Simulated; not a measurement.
# SiGeC (triplet): correlated methods under varied settings

What do other methods and options give for SiGeC (triplet) at this geometry, and how long do they take?

The runs use an electronic-structure code, Gaussian basis; the settings change from run to run.

26 further runs of the same task are left out: 1 for a known fault of the program, 11 that didn't finish, 14 set aside as unsound or not needed.

## Step 1: What is computed

The geometry is a PBE0/def2-TZVP stationary point (not a proven minimum). No spin-orbit coupling is included. The filled d shell of Ge may be among the frozen orbitals whatever the setting's name suggests; the logs give the count.

3 atoms, charge 0, spin multiplicity 3.

Atoms are counted from 1 here; the program's logs count them from 0.

Bond lengths: Ge1–C2 1.868 Å, C2–Si3 1.752 Å. Angles: Ge1–C2–Si3 180.0°.

## Step 2: HF/cc-pVDZ

File in.yaml:

```yaml
crystal:
  periodic: [false, false, false]
  atoms:
    - {symbol: Ge, position_ang: [0.000000, 0.000000, 1.829607]}
    - {symbol: C, position_ang: [0.000000, 0.000000, -0.038606]}
    - {symbol: Si, position_ang: [0.000000, 0.000000, -1.791001]}
basis:
  gaussian: {orbitals: cc-pVDZ}
magnetization: {spin_polarized: false, initial_magnetization: 2}
hamiltonian: {xc: hf}
scf: {lower_state_search: light}
output: {forces: true, orbitals: {seedname: orbitals}}
```

Started as:

```bash
$ dft run in.yaml --threads 1 --pin off --events-out ev --progress --plain --max-ram 2393MiB
```

Log:

```text
Functional definition: HF
  name "HF"
  cite "Fock, Z. Phys. 61, 126 (1930) doi:10.1007/BF01340294"
  parent pbe
  exchange = exact_x
  correlation = 0
647 factors; integrals over basis functions are off by at most 8.8e-4 eV
mean field evaluation 1: about -65357.2508 eV, gradient 2.5e1 eV
mean field evaluation 2: about -65357.2555 eV, gradient 2.5e1 eV
mean field evaluation 4: about -65359.4723 eV, gradient 2.5e0 eV
mean field evaluation 8: about -65359.5736 eV, gradient 4.4e-1 eV
mean field evaluation 16: about -65360.6923 eV, gradient 4.4e0 eV
mean field evaluation 32: about -65359.6775 eV, gradient 1.1e-2 eV
mean field evaluation 64: about -65361.0651 eV, gradient 1.8e0 eV
mean field evaluation 96: about -65361.1088 eV, gradient 2.0e-1 eV
mean field evaluation 128: about -65357.7956 eV, gradient 7.6e-1 eV
mean field evaluation 160: about -65359.6492 eV, gradient 3.4e-1 eV
mean field -65361.37979584 eV, -2401.9864039625 hartree, gradient 2.0e-5 eV, S^2 2.000000; 5 other end points of the search recorded, 0 dependent functions left out
the calculation of the forces begins
reference -65361.37979584 eV, -2401.9864039625 hartree; 27, 25 occupied and 32, 34 virtual orbitals, 647 factors
Total energy: -65361.37979584 eV, -2401.9864039625 hartree
Atom 0 at     0.000000     0.000000     1.829607 Å, force    -0.000000    -0.000000     0.235803 eV/Å
Atom 1 at     0.000000     0.000000    -0.038606 Å, force     0.000000     0.000000    -0.768402 eV/Å
Atom 2 at     0.000000     0.000000    -1.791001 Å, force    -0.000000    -0.000000     0.532598 eV/Å
Dipole moment:    -0.000000    -0.000000    -0.079003 e Å
```

It took 3.9 s on 1 thread of Arm Neoverse V2, shared host.

## Step 3: CCSD(T) on UHF/def2-SVP

File in.yaml:

```yaml
crystal:
  periodic: [false, false, false]
  atoms:
    - {symbol: Ge, position_ang: [0.000000, 0.000000, 1.829607]}
    - {symbol: C, position_ang: [0.000000, 0.000000, -0.038606]}
    - {symbol: Si, position_ang: [0.000000, 0.000000, -1.791001]}
basis:
  gaussian: {orbitals: def2-SVP}
magnetization: {spin_polarized: true, initial_magnetization: 2}
correlation: {method: ccsd_t, electrons: outside_noble_gas}
scf: {lower_state_search: light}
output: {forces: true}
```

Same command.

Log (excerpt; [...] marks lines left out):

```text
Functional definition: HF
  name "HF"
  cite "Fock, Z. Phys. 61, 126 (1930) doi:10.1007/BF01340294"
  parent pbe
[...]
626 factors; integrals over basis functions are off by at most 9.9e-4 eV
[...]
mean field -65351.74301711 eV, -2401.6322588763 hartree, gradient 2.5e-6 eV, S^2 2.020128; 31 other end points of the search recorded, 0 dependent functions left out
determinant -65351.74301711 eV, -2401.6322588763 hartree, with singles and doubles -65358.97803939 eV, -2401.8981410411 hartree
determinant -65351.71021313 eV, -2401.6310533523 hartree, with singles and doubles -65358.84685611 eV, -2401.8933201445 hartree
determinant -65351.03101408 eV, -2401.6060932478 hartree, with singles and doubles -65358.17839279 eV, -2401.8687545705 hartree
determinant -65350.70953594 eV, -2401.5942791440 hartree, with singles and doubles -65358.10019263 eV, -2401.8658807677 hartree
[...]
20 core orbitals not correlated: weight in the atoms' cores, before any rotation towards them, 0.999 or more for the frozen orbitals, at most 0.001 for the correlated occupied ones
reference -65351.74301711 eV, -2401.6322588763 hartree; 7, 5 occupied and 37, 39 virtual orbitals, 626 factors
second order -6.26469376 eV of doubles, -0.00000000 eV of singles
cycle   1  -7.23478963 eV  change   -7.7e-7 eV  update   3.5e-6
[...]
cycle  10  -7.23479112 eV  change    1.2e-8 eV  update   2.3e-8
perturbative correction -0.38546863 eV, -0.0141657109 hartree
[...]
the multipliers restart with 30 DIIS vectors
Total energy: -65359.36327686 eV, -2401.9122982570 hartree
Atom 0 at     0.000000     0.000000     1.829607 Å, force    -0.000000     0.000000     0.610387 eV/Å
Atom 1 at     0.000000     0.000000    -0.038606 Å, force     0.000000    -0.000000    -0.158376 eV/Å
Atom 2 at     0.000000     0.000000    -1.791001 Å, force    -0.000000     0.000000    -0.452011 eV/Å
Dipole moment:     0.000000    -0.000000    -0.021302 e Å
```

Run time: 80 s. Hardware: 1 thread of Arm Neoverse V2, shared host.

From the report: ⟨S²⟩ of the determinant 2.020 (pure triplet: 2.00); correlation -7.6203 eV; T1 0.027; largest double amplitude 0.09.

## Step 4: BCCD(T) on ROHF/cc-pVDZ

File in.yaml:

```yaml
crystal:
  periodic: [false, false, false]
  atoms:
    - {symbol: Ge, position_ang: [0.000000, 0.000000, 1.829607]}
    - {symbol: C, position_ang: [0.000000, 0.000000, -0.038606]}
    - {symbol: Si, position_ang: [0.000000, 0.000000, -1.791001]}
basis:
  gaussian: {orbitals: cc-pVDZ}
magnetization: {spin_polarized: false, initial_magnetization: 2}
correlation: {method: bccd_t, electrons: valence}
output: {forces: true}
```

Launched as before.

Log (excerpt; [...] marks lines left out):

```text
Functional definition: HF
  name "HF"
  cite "Fock, Z. Phys. 61, 126 (1930) doi:10.1007/BF01340294"
  parent pbe
[...]
647 factors; integrals over basis functions are off by at most 8.8e-4 eV
[...]
mean field -65361.37979584 eV, -2401.9864039626 hartree, gradient 1.9e-6 eV, S^2 2.000000; 16 other end points of the search recorded, 0 dependent functions left out
[...]
determinant -65361.37979584 eV, -2401.9864039626 hartree, with singles and doubles -65369.33780288 eV, -2402.2788553272 hartree
determinant -65361.11173719 eV, -2401.9765529890 hartree, with singles and doubles -65369.18284212 eV, -2402.2731606244 hartree
determinant -65359.67750890 eV, -2401.9238460714 hartree, with singles and doubles -65368.66470523 eV, -2402.2541194449 hartree
determinant -65359.66461608 eV, -2401.9233722691 hartree, with singles and doubles -65368.63377518 eV, -2402.2529827866 hartree
[...]
15 core orbitals not correlated: weight in the atoms' cores, before any rotation towards them, 1.000 or more for the frozen orbitals, at most 0.000 for the correlated occupied ones
reference -65361.37979584 eV, -2401.9864039626 hartree; 12, 10 occupied and 32, 34 virtual orbitals, 647 factors
second order -6.92965992 eV of doubles, -0.09010163 eV of singles
cycle   1  -7.93490792 eV  change    2.3e-2 eV  update   9.7e-3
[...]
cycle  17  -7.93659696 eV  change    1.2e-7 eV  update   3.3e-7
perturbative correction -0.44356607 eV, -0.0163007524 hartree
[...]
Total energy: -65369.75995887 eV, -2402.2943692737 hartree
Atom 0 at     0.000000     0.000000     1.829607 Å, force     0.000000    -0.000000     0.701483 eV/Å
Atom 1 at     0.000000     0.000000    -0.038606 Å, force    -0.000000     0.000000     0.217781 eV/Å
Atom 2 at     0.000000     0.000000    -1.791001 Å, force     0.000000    -0.000000    -0.919264 eV/Å
Dipole moment:    -0.000000     0.000000    -0.004805 e Å
```

Run time: 48 s. Hardware: 1 thread of Arm Neoverse V2, shared host; peak memory 0.31 GiB.

From the report: correlation -8.3802 eV; largest double amplitude 0.08.

## Step 5: CISD/cc-pVDZ

in.yaml: that of step 4 with these lines changed.

```diff
@@ -9,3 +9,3 @@
 magnetization: {spin_polarized: false, initial_magnetization: 2}
-correlation: {method: bccd_t, electrons: valence}
+correlation: {active_space: {ras: {orbitals: [10, 2, 32], electrons: 22, max_holes: 2, max_particles: 2}, fixed_orbitals: true}}
 output: {forces: true}
```

Same command.

Log (excerpt; [...] marks lines left out):

```text
Functional definition: HF
  name "HF"
  cite "Fock, Z. Phys. 61, 126 (1930) doi:10.1007/BF01340294"
  parent pbe
[...]
647 factors; integrals over basis functions are off by at most 8.8e-4 eV
[...]
mean field -65361.37979584 eV, -2401.9864039626 hartree, gradient 1.9e-6 eV, S^2 2.000000; 13 other end points of the search recorded, 0 dependent functions left out
reference -65361.37979584 eV, -2401.9864039626 hartree; 27, 25 occupied and 32, 34 virtual orbitals, 647 factors
state -65368.44011627 eV, -2402.2458659529 hartree
[...]
Total energy: -65368.44011627 eV, -2402.2458659529 hartree
Atom 0 at     0.000000     0.000000     1.829607 Å, force    -0.000000    -0.000000     0.403271 eV/Å
Atom 1 at     0.000000     0.000000    -0.038606 Å, force    -0.000000     0.000000    -0.239180 eV/Å
Atom 2 at     0.000000     0.000000    -1.791001 Å, force     0.000000    -0.000000    -0.164092 eV/Å
Dipole moment:     0.000000     0.000000    -0.037778 e Å
```

Wall time 50 s (1 thread of Arm Neoverse V2, shared host); peak memory 0.26 GiB.

From the report: 225,840 determinants.

## Step 6: The runs in one table

| level | correlated | functions | energy (eV) | time |
| --- | --- | --- | --- | --- |
| HF/cc-pVDZ |  | 59 | -65361.3798 | 3.9 s |
| CCSD(T) on UHF/def2-SVP | outside noble gas | 64 | -65359.3633 | 80 s |
| BCCD(T) on ROHF/cc-pVDZ | valence | 59 | -65369.7600 | 48 s |
| CISD/cc-pVDZ | valence | 59 | -65368.4401 | 50 s |

## Step 7: What came out

| quantity | value |
| --- | --- |
| runs | 4 |
| quickest | HF/cc-pVDZ, 3.9 s |
| slowest | CCSD(T) on UHF/def2-SVP, 80 s |

Total energies in different bases, with other cores or another treatment of relativity can't be set against each other. CCSD(T) on UHF/def2-SVP took 20 times as long as HF/cc-pVDZ; the jobs differ in more than the method.
